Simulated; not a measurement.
# Ti6O: a closer look at a trial structure, part 2 of 3

Aim: for this structure of Ti6O, compute bands, density of states and charges, tighten the relaxation, compute its phonons and repeat the electronic structure at other levels of theory.

DFT PBE, scalar-relativistic, plane waves, PAW. Earlier steps stand in the parts before.

**3. Relaxing to 0.001 eV/Å, on the response runs' mesh and smearing**

The input, input.yaml:

```yaml
crystal:
  lattice:
    - [5.1143330524, 0.0, 0.0]
    - [-2.5571665262, 4.4291423468, 0.0]
    - [0.0, 0.0, 4.7491517697]
  atoms:
    - { symbol: Ti, position: [0.3311992044, 0.0, 0.2601844592] }
    - { symbol: Ti, position: [0.0, 0.3311992044, 0.2601844592] }
    - { symbol: Ti, position: [0.6688007956, 0.6688007956, 0.2601844592] }
    - { symbol: Ti, position: [0.0, 0.6688007956, 0.7398155408] }
    - { symbol: Ti, position: [0.6688007956, 0.0, 0.7398155408] }
    - { symbol: Ti, position: [0.3311992044, 0.3311992044, 0.7398155408] }
    - { symbol: O, position: [0.0, 0.0, 0.0] }
basis:
  ecutwfc: 420
kpoints:
  mp_grid: { grid: [12, 12, 8] }
hamiltonian:
  xc: pbe
scf:
  occupations: { method: fermi_dirac, width: 0.15 }
output:
  forces: true
  stress: true
  eigenvalues: true
relax:
  adjacent_minimum: "off"
  f_tol: 0.001
  max_steps: 60
  cell: { stress_tol: 0.01 }
```

Launch:

```bash
dft run input.yaml --threads 1 --pin off --max-ram 2560MiB --backend cpu --events-out ev --progress --plain --runs-dir out
```

What it wrote:

```text
Warning: RAYON_NUM_THREADS=1 ignored (pool sized by the plan → 1); use --threads N
band count auto-derived: 49 (N_el = 78.0; filled up to band 39; 47 by the electrons, moments and atoms)
Engine: dft, x86_64-unknown-linux-gnu
Pseudopotentials: kind: paw
Pseudopotential: Ti, paw, valence charge 12, recommended cutoff 420 eV (normal), Ti.paw
Pseudopotential: O, paw, valence charge 6, recommended cutoff 420 eV (normal), O.paw
Functional definition: PBE
  parameter kappa = 0.804
  parameter beta = 0.06672455060314922
  exchange = pbe_x(kappa = kappa, mu = beta*pi^2/3)
  correlation = pbe_c(beta = beta)
Crystal: 7 atoms, lattice volume = 107.578 Å³
Basis set: ecut = 420 eV, 2097 PW (Γ), exchange–correlation on 72×72×64 points (8 copies of the dense FFT grid, shifted against one another)
Bands: 49, of which v1, the nominal top of the filled ones, is band 39 counted from 1 (38 counted from 0)
Symmetry: 12 space group operations
Space group: P-31m (ITA 162), of the structure as read, at distance tolerance 4.8e-5 Å
k-points: 131 of 1152
Non-local potential: Ti, projectors of the file, l = 0: 3, l = 1: 2, l = 2: 3, l = 3: 1
Non-local potential: O, projectors of the file, l = 0: 2, l = 1: 2, l = 2: 1
PAW form: soft (Blöchl's): semilocal exchange-correlation on the pseudo side does not see the compensation charge
PAW one-centre angular grid: Ti, 590 points (default); XC on 64 Gauss nodes
PAW one-centre angular grid: O, 110 points (default); XC on 64 Gauss nodes
Initial density: superposition of atomic densities (neutral atoms: chi_scale 0, normalization atom), corrected by the library's trained network
Initial wavefunctions: pseudopotential atomic-orbital guess
Functional: x = pbe(κ = 0.804, μ = 0.2195149727645171), c = pbe(β = 0.06672455060314922)
SCF iter   1: F=—  HF=-15568.845798 eV  |F-HF|=—  |Δ(HF+E_count)|=         —  Δρ=4.76e-3  dr2=1.95e-2  ethr=1.77e-3  ⟨swp⟩=6.1  Hψ=25126  notcnv=0
preconditioner: auto → Kerker (q_TF=auto, 2.586 Å⁻¹)  [metal: Δε(μ)=0.006 eV  Ē_g=3.770 eV  σ=0.150 eV  W_gap=0.01  n_scr=26 (ndim 8)  ℏωp=18.9 eV  f_vac=0.000  D(μ)=6.22/eV (n_scr^D=70)]
SCF iter   2: F=—  HF=-15568.845191 eV  |F-HF|=—  |Δ(HF+E_count)|=   6.07e-4  Δρ=2.47e-3  dr2=6.43e-3  ethr=2.51e-5  ⟨swp⟩=2.0  Hψ=9165  notcnv=0
SCF iter   3: F=—  HF=-15568.845096 eV  |F-HF|=—  |Δ(HF+E_count)|=   9.55e-5  Δρ=7.29e-4  dr2=7.73e-4  ethr=8.25e-6  ⟨swp⟩=2.0  Hψ=7842  notcnv=0
SCF iter   4: F=—  HF=-15568.844975 eV  |F-HF|=—  |Δ(HF+E_count)|=   1.21e-4  Δρ=1.88e-4  dr2=5.58e-5  ethr=9.92e-7  ⟨swp⟩=2.0  Hψ=8520  notcnv=0
SCF iter   5: F=—  HF=-15568.844899 eV  |F-HF|=—  |Δ(HF+E_count)|=   7.54e-5  Δρ=4.88e-5  dr2=2.46e-6  ethr=7.15e-8  ⟨swp⟩=2.0  Hψ=8479  notcnv=0
SCF iter   6: F=—  HF=-15568.844899 eV  |F-HF|=—  |Δ(HF+E_count)|=   1.34e-7  Δρ=1.19e-5  dr2=1.28e-7  ethr=3.15e-9  ⟨swp⟩=2.6  Hψ=10630  notcnv=0
SCF iter   7: F=-15568.844899 eV  HF=-15568.844899 eV  |F-HF|=3.53e-9  |Δ(HF+E_count)|=   9.19e-9  Δρ=3.10e-6  dr2=8.67e-9  ethr=1.28e-10  ⟨swp⟩=6.8  Hψ=21030  notcnv=0
SCF 1 converged in 7 iterations: F = -15568.844899 eV  dr2 = 8.67e-9
relax step   1: F+E_penalty+E_count = -15568.84489939 eV  Δ(F+E_penalty+E_count) = +0.000e0 eV  max|allowed force component| = 5.127e-2 eV/Å  Δτ_max = 0.0000 Å  P = +0.373 GPa  Ω = 107.578 Å³  (7 SCF iters, dr2 threshold 1.00e-7 eV, accepted)
Crystal: 7 atoms, lattice volume = 108.674 Å³
Initial density: handed on by an earlier stage of this run
Initial wavefunctions: those handed on with the density
iter 1 solved again at ethr=1.46e-5 eV; its pass at ethr=3.10e-3 eV (dr2=1.14e-2 eV) is discarded
SCF iter   1: F=—  HF=-15568.845454 eV  |F-HF|=—  |Δ(HF+E_count)|=         —  Δρ=1.92e-3  dr2=1.09e-2  ethr=1.46e-5  ⟨swp⟩=2.2  Hψ=30413  notcnv=0
preconditioner: auto → Kerker (q_TF=auto, 2.582 Å⁻¹)  [metal: Δε(μ)=0.011 eV  Ē_g=3.752 eV  σ=0.150 eV  W_gap=0.02  n_scr=26 (ndim 8)  ℏωp=18.8 eV  f_vac=0.000  D(μ)=6.44/eV (n_scr^D=70)]
SCF iter   2: F=—  HF=-15568.843886 eV  |F-HF|=—  |Δ(HF+E_count)|=   1.57e-3  Δρ=9.91e-4  dr2=3.98e-3  ethr=1.39e-5  ⟨swp⟩=2.0  Hψ=6812  notcnv=0
SCF iter   3: F=—  HF=-15568.842915 eV  |F-HF|=—  |Δ(HF+E_count)|=   9.71e-4  Δρ=3.92e-4  dr2=4.58e-4  ethr=5.10e-6  ⟨swp⟩=2.0  Hψ=7871  notcnv=0
SCF iter   4: F=—  HF=-15568.842775 eV  |F-HF|=—  |Δ(HF+E_count)|=   1.40e-4  Δρ=1.16e-4  dr2=1.33e-5  ethr=5.87e-7  ⟨swp⟩=2.0  Hψ=8447  notcnv=0
SCF iter   5: F=—  HF=-15568.842774 eV  |F-HF|=—  |Δ(HF+E_count)|=   1.19e-6  Δρ=2.84e-5  dr2=1.01e-6  ethr=1.71e-8  ⟨swp⟩=2.0  Hψ=9133  notcnv=0
SCF iter   6: F=-15568.842773 eV  HF=-15568.842773 eV  |F-HF|=4.13e-8  |Δ(HF+E_count)|=   2.15e-7  Δρ=7.24e-6  dr2=6.73e-8  ethr=8.97e-10  ⟨swp⟩=7.2  Hψ=24520  notcnv=0
SCF 2 converged in 6 iterations: F = -15568.842773 eV  dr2 = 6.73e-8
relax step   2: F+E_penalty+E_count = -15568.84277325 eV  Δ(F+E_penalty+E_count) = +2.126e-3 eV  max|allowed force component| = 6.128e-2 eV/Å  Δτ_max = 0.0083 Å  P = -0.774 GPa  Ω = 108.674 Å³  energy of the carried Pulay correction = -8.553e-4 eV  (6 SCF iters, dr2 threshold 7.00e-7 eV, rejected (line search))
Crystal: 7 atoms, lattice volume = 107.973 Å³
iter 1 solved again at ethr=3.63e-6 eV; its pass at ethr=3.10e-3 eV (dr2=2.83e-3 eV) is discarded
SCF iter   1: F=—  HF=-15568.846729 eV  |F-HF|=—  |Δ(HF+E_count)|=         —  Δρ=1.00e-3  dr2=2.73e-3  ethr=3.63e-6  ⟨swp⟩=2.2  Hψ=30978  notcnv=0
preconditioner: auto → Kerker (q_TF=auto, 2.584 Å⁻¹)  [metal: Δε(μ)=0.003 eV  Ē_g=3.746 eV  σ=0.150 eV  W_gap=0.00  n_scr=26 (ndim 8)  ℏωp=18.9 eV  f_vac=0.000  D(μ)=6.35/eV (n_scr^D=70)]
SCF iter   2: F=—  HF=-15568.846324 eV  |F-HF|=—  |Δ(HF+E_count)|=   4.05e-4  Δρ=5.03e-4  dr2=9.68e-4  ethr=3.50e-6  ⟨swp⟩=2.0  Hψ=6812  notcnv=0
SCF iter   3: F=—  HF=-15568.846083 eV  |F-HF|=—  |Δ(HF+E_count)|=   2.41e-4  Δρ=2.04e-4  dr2=1.34e-4  ethr=1.24e-6  ⟨swp⟩=2.0  Hψ=7857  notcnv=0
SCF iter   4: F=—  HF=-15568.846048 eV  |F-HF|=—  |Δ(HF+E_count)|=   3.52e-5  Δρ=6.00e-5  dr2=3.05e-6  ethr=1.72e-7  ⟨swp⟩=2.0  Hψ=8442  notcnv=0
SCF iter   5: F=—  HF=-15568.846006 eV  |F-HF|=—  |Δ(HF+E_count)|=   4.13e-5  Δρ=1.46e-5  dr2=2.21e-7  ethr=3.91e-9  ⟨swp⟩=2.0  Hψ=9241  notcnv=0
SCF iter   6: F=—  HF=-15568.846006 eV  |F-HF|=—  |Δ(HF+E_count)|=   3.98e-8  Δρ=3.75e-6  dr2=1.59e-8  ethr=2.83e-10  ⟨swp⟩=2.0  Hψ=10999  notcnv=0
SCF iter   7: F=—  HF=-15568.846006 eV  |F-HF|=—  |Δ(HF+E_count)|=   1.90e-9  Δρ=7.88e-7  dr2=6.68e-10  ethr=2.04e-11  ⟨swp⟩=2.0  Hψ=8828  notcnv=0
SCF iter   8: F=—  HF=-15568.846006 eV  |F-HF|=—  |Δ(HF+E_count)|=  1.20e-10  Δρ=1.72e-7  dr2=3.14e-11  ethr=1.00e-12  ⟨swp⟩=2.1  Hψ=9107  notcnv=0
SCF iter   9: F=-15568.846006 eV  HF=-15568.846006 eV  |F-HF|=1.82e-12  |Δ(HF+E_count)|=  1.09e-11  Δρ=4.91e-8  dr2=2.67e-12  ethr=1.00e-12  ⟨swp⟩=5.3  Hψ=25823  notcnv=0
SCF 3 converged in 9 iterations: F = -15568.846006 eV  dr2 = 2.67e-12
relax step   3: F+E_penalty+E_count = -15568.84600622 eV  Δ(F+E_penalty+E_count) = -1.107e-3 eV  max|allowed force component| = 6.557e-3 eV/Å  Δτ_max = 0.0041 Å  P = -0.042 GPa  Ω = 107.973 Å³  energy of the carried Pulay correction = -3.091e-4 eV  (9 SCF iters, accepted)
Crystal: 7 atoms, lattice volume = 107.944 Å³
iter 1 solved again at ethr=3.12e-8 eV; its pass at ethr=3.10e-3 eV (dr2=2.43e-5 eV) is discarded
SCF iter   1: F=—  HF=-15568.846088 eV  |F-HF|=—  |Δ(HF+E_count)|=         —  Δρ=8.32e-5  dr2=2.38e-5  ethr=3.12e-8  ⟨swp⟩=1.4  Hψ=24260  notcnv=0
preconditioner: auto → Kerker (q_TF=auto, 2.584 Å⁻¹)  [metal: Δε(μ)=0.007 eV  Ē_g=3.753 eV  σ=0.150 eV  W_gap=0.01  n_scr=26 (ndim 8)  ℏωp=18.9 eV  f_vac=0.000  D(μ)=6.35/eV (n_scr^D=70)]
SCF iter   2: F=—  HF=-15568.846052 eV  |F-HF|=—  |Δ(HF+E_count)|=   3.61e-5  Δρ=4.98e-5  dr2=1.04e-5  ethr=3.05e-8  ⟨swp⟩=1.0  Hψ=6419  notcnv=0
SCF iter   3: F=—  HF=-15568.846043 eV  |F-HF|=—  |Δ(HF+E_count)|=   8.70e-6  Δρ=1.16e-5  dr2=1.57e-7  ethr=1.33e-8  ⟨swp⟩=2.0  Hψ=7940  notcnv=0
SCF iter   4: F=—  HF=-15568.846044 eV  |F-HF|=—  |Δ(HF+E_count)|=   8.25e-7  Δρ=3.98e-6  dr2=1.24e-8  ethr=2.01e-10  ⟨swp⟩=2.0  Hψ=9091  notcnv=0
iter 5 did not close the SCF: its close was put off for the readings that it lacked (scf_convergence_deferred on its scf_iter line)
SCF iter   5: F=-15568.846044 eV  HF=-15568.846044 eV  |F-HF|=8.15e-10  |Δ(HF+E_count)|=  7.86e-10  Δρ=9.22e-7  dr2=1.43e-9  ethr=1.59e-11  ⟨swp⟩=2.2  Hψ=8405  notcnv=0
SCF iter   6: F=-15568.846044 eV  HF=-15568.846044 eV  |F-HF|=1.46e-11  |Δ(HF+E_count)|=  3.04e-10  Δρ=2.18e-7  dr2=4.37e-11  ethr=1.83e-12  ⟨swp⟩=2.0  Hψ=18124  notcnv=0
SCF 4 converged in 6 iterations: F = -15568.846044 eV  dr2 = 4.37e-11
relax step   4: F+E_penalty+E_count = -15568.84604374 eV  Δ(F+E_penalty+E_count) = -3.751e-5 eV  max|allowed force component| = 1.811e-3 eV/Å  Δτ_max = 0.0004 Å  P = -0.004 GPa  Ω = 107.944 Å³  energy of the carried Pulay correction = -2.869e-4 eV  (6 SCF iters, dr2 threshold 7.58e-9 eV, accepted)
Crystal: 7 atoms, lattice volume = 107.940 Å³
iter 1 solved again at ethr=8.14e-9 eV; its pass at ethr=3.10e-3 eV (dr2=6.35e-6 eV) is discarded
SCF iter   1: F=—  HF=-15568.846086 eV  |F-HF|=—  |Δ(HF+E_count)|=         —  Δρ=4.06e-5  dr2=6.18e-6  ethr=8.14e-9  ⟨swp⟩=1.9  Hψ=25349  notcnv=0
preconditioner: auto → Kerker (q_TF=auto, 2.585 Å⁻¹)  [metal: Δε(μ)=0.007 eV  Ē_g=3.753 eV  σ=0.150 eV  W_gap=0.01  n_scr=26 (ndim 8)  ℏωp=18.9 eV  f_vac=0.000  D(μ)=6.35/eV (n_scr^D=70)]
SCF iter   2: F=—  HF=-15568.846050 eV  |F-HF|=—  |Δ(HF+E_count)|=   3.63e-5  Δρ=2.52e-5  dr2=2.71e-6  ethr=7.93e-9  ⟨swp⟩=1.0  Hψ=6419  notcnv=0
SCF iter   3: F=—  HF=-15568.846049 eV  |F-HF|=—  |Δ(HF+E_count)|=   6.64e-7  Δρ=4.63e-6  dr2=2.07e-8  ethr=3.48e-9  ⟨swp⟩=2.0  Hψ=7947  notcnv=0
SCF iter   4: F=—  HF=-15568.846049 eV  |F-HF|=—  |Δ(HF+E_count)|=   2.22e-9  Δρ=1.91e-6  dr2=2.96e-9  ethr=2.65e-11  ⟨swp⟩=2.0  Hψ=9367  notcnv=0
iter 5 did not close the SCF: its close was put off for the readings that it lacked (scf_convergence_deferred on its scf_iter line)
SCF iter   5: F=-15568.846049 eV  HF=-15568.846049 eV  |F-HF|=1.33e-10  |Δ(HF+E_count)|=  2.64e-10  Δρ=5.22e-7  dr2=3.03e-10  ethr=3.80e-12  ⟨swp⟩=2.0  Hψ=7026  notcnv=0
SCF iter   6: F=-15568.846049 eV  HF=-15568.846049 eV  |F-HF|=5.46e-12  |Δ(HF+E_count)|=  5.82e-11  Δρ=1.23e-7  dr2=1.56e-11  ethr=1.00e-12  ⟨swp⟩=2.6  Hψ=18677  notcnv=0
SCF 5 converged in 6 iterations: F = -15568.846049 eV  dr2 = 1.56e-11
relax step   5: F+E_penalty+E_count = -15568.84604885 eV  Δ(F+E_penalty+E_count) = -5.119e-6 eV  max|allowed force component| = 3.713e-5 eV/Å  Δτ_max = 0.0002 Å  P = +0.000 GPa  Ω = 107.940 Å³  energy of the carried Pulay correction = -2.834e-4 eV  (6 SCF iters, dr2 threshold 4.53e-10 eV, accepted)
Initial wavefunctions: pseudopotential atomic-orbital guess (no wavefunctions were taken with the density)
iter 1 solved again at ethr=1.10e-6 eV; its pass at ethr=3.10e-3 eV (dr2=8.57e-4 eV) is discarded
SCF iter   1: F=—  HF=-15568.846358 eV  |F-HF|=—  |Δ(HF+E_count)|=         —  Δρ=2.17e-5  dr2=3.51e-8  ethr=1.10e-6  ⟨swp⟩=3.5  Hψ=39213  notcnv=0
eigensolver tolerance schedule: the retry pair's looser diagonalisation over-reported the residual by 24431.83 of it (diagonalisation noise at an unbounded share of the residual, at the tolerance the schedule requests for it); recorded, not acted on — ethr = c·dr2/N_el stays at c = 1.0e-1
SCF iter   2: F=—  HF=-15568.846324 eV  |F-HF|=—  |Δ(HF+E_count)|=   3.42e-5  Δρ=1.10e-5  dr2=8.73e-9  ethr=4.50e-11  ⟨swp⟩=3.2  Hψ=14684  notcnv=0
SCF iter   3: F=—  HF=-15568.846324 eV  |F-HF|=—  |Δ(HF+E_count)|=   2.18e-7  Δρ=2.78e-6  dr2=6.80e-10  ethr=1.12e-11  ⟨swp⟩=2.1  Hψ=7007  notcnv=0
SCF iter   4: F=—  HF=-15568.846324 eV  |F-HF|=—  |Δ(HF+E_count)|=   1.30e-8  Δρ=1.35e-7  dr2=1.54e-11  ethr=1.00e-12  ⟨swp⟩=2.3  Hψ=8242  notcnv=0
SCF iter   5: F=—  HF=-15568.846324 eV  |F-HF|=—  |Δ(HF+E_count)|=  2.36e-11  Δρ=3.76e-8  dr2=2.94e-12  ethr=1.00e-12  ⟨swp⟩=1.0  Hψ=6419  notcnv=0
iter 6 did not close the SCF: its close was put off for the readings that it lacked (scf_convergence_deferred on its scf_iter line)
SCF iter   6: F=-15568.846324 eV  HF=-15568.846324 eV  |F-HF|=3.64e-12  |Δ(HF+E_count)|=  1.82e-12  Δρ=1.20e-8  dr2=2.37e-13  ethr=1.00e-12  ⟨swp⟩=1.0  Hψ=6419  notcnv=0
iter 7 did not close the SCF: its close was put off for the readings that it lacked (scf_convergence_deferred on its scf_iter line)
SCF iter   7: F=-15568.846324 eV  HF=-15568.846324 eV  |F-HF|=9.09e-12  |Δ(HF+E_count)|=  3.64e-12  Δρ=2.66e-9  dr2=6.34e-15  ethr=1.00e-12  ⟨swp⟩=1.0  Hψ=6419  notcnv=0
iter 8 did not close the SCF: its close was put off for the readings that it lacked (scf_convergence_deferred on its scf_iter line)
SCF iter   8: F=-15568.846324 eV  HF=-15568.846324 eV  |F-HF|=0.00e0  |Δ(HF+E_count)|=  7.28e-12  Δρ=6.41e-10  dr2=2.45e-16  ethr=1.00e-12  ⟨swp⟩=1.0  Hψ=6419  notcnv=0
iter 9 did not close the SCF: its close was put off for the readings that it lacked (scf_convergence_deferred on its scf_iter line)
SCF iter   9: F=-15568.846324 eV  HF=-15568.846324 eV  |F-HF|=1.82e-12  |Δ(HF+E_count)|=  3.64e-12  Δρ=1.59e-10  dr2=3.45e-17  ethr=1.00e-12  ⟨swp⟩=1.0  Hψ=6419  notcnv=0
SCF iter  10: F=-15568.846324 eV  HF=-15568.846324 eV  |F-HF|=3.64e-12  |Δ(HF+E_count)|=  3.64e-12  Δρ=5.19e-11  dr2=3.60e-18  ethr=1.00e-12  ⟨swp⟩=1.4  Hψ=13633  notcnv=0
SCF 6 converged in 10 iterations: F = -15568.846324 eV  dr2 = 3.60e-18
relax step   6: F+E_penalty+E_count = -15568.84632449 eV  Δ(F+E_penalty+E_count) = -2.756e-4 eV  max|allowed force component| = 5.794e-5 eV/Å  Δτ_max = 0.0000 Å  P = +0.004 GPa  Ω = 107.940 Å³  stress off target by 4.27e-3 GPa  SCF on the basis re-selected at this cell (its energy is not comparable with the rows above)  (10 SCF iters)
basis re-selected at this cell: Δ(F+E_penalty+E_count) = -2.756e-4 eV, ΔP = +0.003 GPa vs the last step (what re-selecting the basis moved, of the pressure what is left beyond the Pulay correction that the steps carried, after the strain that the cell walked since its last selection, with what the two solves' SCF thresholds leave and, on support functions, any second-order correction that the steps lacked; it is no measure of the basis error at this ecutwfc). This SCF's stress stands 4.27e-3 GPa from its target on what of the cell is left free (relax.cell.stress_tol is 1.00e-2 GPa) and its largest allowed force component is 5.79e-5 eV/Å (relax.f_tol is 1.00e-3 eV/Å): within both
SCF converged after 10 iterations
Free energy (F): -15568.846324 eV
Harris-Foulkes:  -15568.846324 eV  (|F-HF|=3.64e-12)
Internal energy: -15568.350836 eV  (E = F + TS)
E sigma→0 (E₀):  -15568.598580 eV
Entropy (-TS):   -0.495488 eV (-70.784 meV/atom)
Fermi energy:    13.575926 eV
--- Per-component energies (eV) ---
  E_band       = -925.535854
  E_kinetic    = 1810.984559
  E_local      = -5209.965790  (includes V_loc(G=0)·N_el)
  E_nonlocal   = 94.525375
  E_hartree    = 2132.901497
  E_xc         = -659.756512
  E_vxc        = -827.520691  (∫ρ·V_xc dr)
  E_paw        = -6442.788270  (= ΣΔE_a)
  E_vpaw       = -1059.365385  (= ΣTr[D̂ρ^β])
  E_aug_tail   = 0.003083  (compensation charges beyond the density's cutoff)
  E_ewald      = -7294.254779
  E_smearing   = -0.495488  (= −TS)
  E_closure    = 0.000000  (closes the sum)
  Σ components = -15568.846324   (vs F -15568.846324, Δ=0.00e0)
--- Forces (eV/Å), atoms counted from 1 ---
  atom   1  Ti     0.00005794     0.00000000     0.00001369
  atom   2  Ti    -0.00002897     0.00005018     0.00001369
  atom   3  Ti    -0.00002897    -0.00005018     0.00001369
  atom   4  Ti     0.00002897    -0.00005018    -0.00001369
  atom   5  Ti    -0.00005794     0.00000000    -0.00001369
  atom   6  Ti     0.00002897     0.00005018    -0.00001369
  atom   7  O      0.00000000    -0.00000000     0.00000000
  max |Σ_I F_I| component: 2.08e-17 eV/Å
--- Stress (GPa, compression-positive) ---
        0.003528      -0.000000      -0.000000
       -0.000000       0.003528      -0.000000
        0.000000      -0.000000       0.004268
  P = ⅓ Tr σ = 0.0038 GPa (0.038 kbar)
--- Band table (eV; the first three rows and the last of 131) ---
  k-point 0: bands = ["-43.2673", "-43.1474", "-43.1323", "-43.1323", "-43.1271", "-43.1271", "-19.9274", "-19.6767", "-19.5775", "-19.5547", "-19.5547", "-19.5278", "-19.5278", "-19.4783", "-19.4628", "-19.4628", "-19.3897", "-19.3897", "-19.3803", "-19.2473", "-19.2473", "-19.1872", "-19.1618", "-19.1618", "-7.0546", "6.5494", "6.6866", "6.6866", "8.2144", "11.7606", "12.0342", "12.0989", "12.1957", "12.1957", "12.4432", "12.6037", "12.6037", "13.5093", "13.7490", "13.7490", "14.2208", "14.2208", "14.3964", "14.7000", "14.7000", "15.0245", "15.1942", "15.1942", "15.4354"]
  k-point 1: bands = ["-43.2630", "-43.1517", "-43.1321", "-43.1321", "-43.1273", "-43.1273", "-19.9053", "-19.6656", "-19.6030", "-19.6030", "-19.5706", "-19.5427", "-19.5427", "-19.4897", "-19.4310", "-19.4310", "-19.3875", "-19.3577", "-19.3577", "-19.2442", "-19.2442", "-19.2116", "-19.1645", "-19.1645", "-7.0506", "6.5006", "6.6761", "6.6761", "8.3751", "11.6520", "12.1261", "12.1402", "12.2383", "12.2383", "12.4634", "12.6542", "12.6542", "13.4290", "13.6920", "13.6920", "14.1539", "14.1539", "14.3444", "14.6375", "14.6375", "15.0084", "15.2597", "15.2597", "15.4970"]
  k-point 2: bands = ["-43.2511", "-43.1639", "-43.1315", "-43.1315", "-43.1278", "-43.1278", "-19.8438", "-19.6609", "-19.6609", "-19.6331", "-19.5882", "-19.5882", "-19.5513", "-19.5231", "-19.4074", "-19.3756", "-19.3756", "-19.3084", "-19.3084", "-19.2789", "-19.2355", "-19.2355", "-19.1718", "-19.1718", "-7.0409", "6.4025", "6.6508", "6.6508", "8.8041", "11.3569", "12.2447", "12.2823", "12.3516", "12.3516", "12.5162", "12.7930", "12.7930", "13.2777", "13.5455", "13.5455", "14.0186", "14.0186", "14.2145", "14.4633", "14.4633", "14.9823", "15.4258", "15.4258", "15.6562"]
  k-point 130: bands = ["-43.1940", "-43.1845", "-43.1845", "-43.1261", "-43.1225", "-43.1225", "-19.8420", "-19.6545", "-19.6545", "-19.5876", "-19.5799", "-19.5799", "-19.5206", "-19.4908", "-19.4908", "-19.3540", "-19.3540", "-19.3305", "-19.2848", "-19.2848", "-19.2801", "-19.2149", "-19.2149", "-19.2019", "-7.0300", "6.5196", "6.5196", "6.6634", "10.5769", "10.5769", "11.1081", "11.9524", "11.9524", "12.0927", "12.3021", "12.3021", "12.6134", "13.3219", "13.3219", "14.1580", "14.2664", "14.2664", "14.4049", "14.4049", "14.4174", "15.3785", "15.3785", "15.5933", "16.1011"]
--- Relaxed structure (5 steps of the walk, 4 accepted, 1 SCFs on fresh bases) ---
  F+E_penalty+E_count = -15568.84632449 eV   max|allowed force component| = 5.794e-5 eV/Å   (the final SCF, on the basis selected at the relaxed cell)
  cell:  # Å, volume = 107.9400 Å³
    - [5.1174125513876945, -1.1045532443098797e-33, 2.6923485330053315e-33]
    - [-2.5587062756938472, 4.431809271147083, -1.5853170588538844e-33]
    - [2.5001054231618413e-33, -2.564210690422401e-34, 4.759386943540844]
  atoms:
    - { symbol: Ti, position: [0.330750913365512, 3.278414571746961e-22, 0.2593612215072869] }
    - { symbol: Ti, position: [2.7755575615628914e-17, 0.33075091336551204, 0.2593612215072869] }
    - { symbol: Ti, position: [0.6692490866344881, 0.6692490866344881, 0.2593612215072869] }
    - { symbol: Ti, position: [-3.4041174308458015e-34, 0.6692490866344881, 0.740638778492713] }
    - { symbol: Ti, position: [0.6692490866344881, 3.2784145717452217e-22, 0.740638778492713] }
    - { symbol: Ti, position: [0.330750913365512, 0.33075091336551204, 0.740638778492713] }
    - { symbol: O, position: [1.6392072858728888e-22, 3.278414571745784e-22, -3.6690084076191076e-20] }
```

It took 8.3 min on 1 thread of Intel Xeon at 2.50GHz (Skylake/Cascade Lake), shared host; peak memory 0.76 GiB.

Relaxation path:

| step | energy from step 1 (eV/cell) | largest force component (eV/Å) | pressure (GPa) | volume (Å³) |
| --- | --- | --- | --- | --- |
| 1 | 0.0000 | 0.0513 | 0.37 | 107.58 |
| 2 | 0.0021 | 0.0613 | -0.77 | 108.67 |
| 3 | -0.0011 | 0.0066 | -0.04 | 107.97 |
| 4 | -0.0011 | 0.0018 | 0.00 | 107.94 |
| 5 | -0.0012 | 0.0000 | 0.00 | 107.94 |
| 6 | -0.0014 | 0.0001 | 0.00 | 107.94 |

Step 1 is the start. Step 6 repeats the geometry before it on a plane-wave basis chosen anew for that cell, so its energy need not be comparable with the rows above. Step 2 was tried and not accepted.

|  | before | after | change |
| --- | --- | --- | --- |
| a (Å) | 5.114 | 5.117 | +0.1 % |
| b (Å) | 5.114 | 5.117 | +0.1 % |
| c (Å) | 4.749 | 4.759 | +0.2 % |
| volume (Å³/atom) | 15.37 | 15.42 | +0.3 % |
| shortest distance (Å) | 2.097 | 2.095 | -0.1 % |
| space group (0.01 Å) | P-31m | P-31m | same |

Forces and stress were held to the start's 12 operations: a distortion of lower symmetry was not tested.

[end of part 2 of 3]
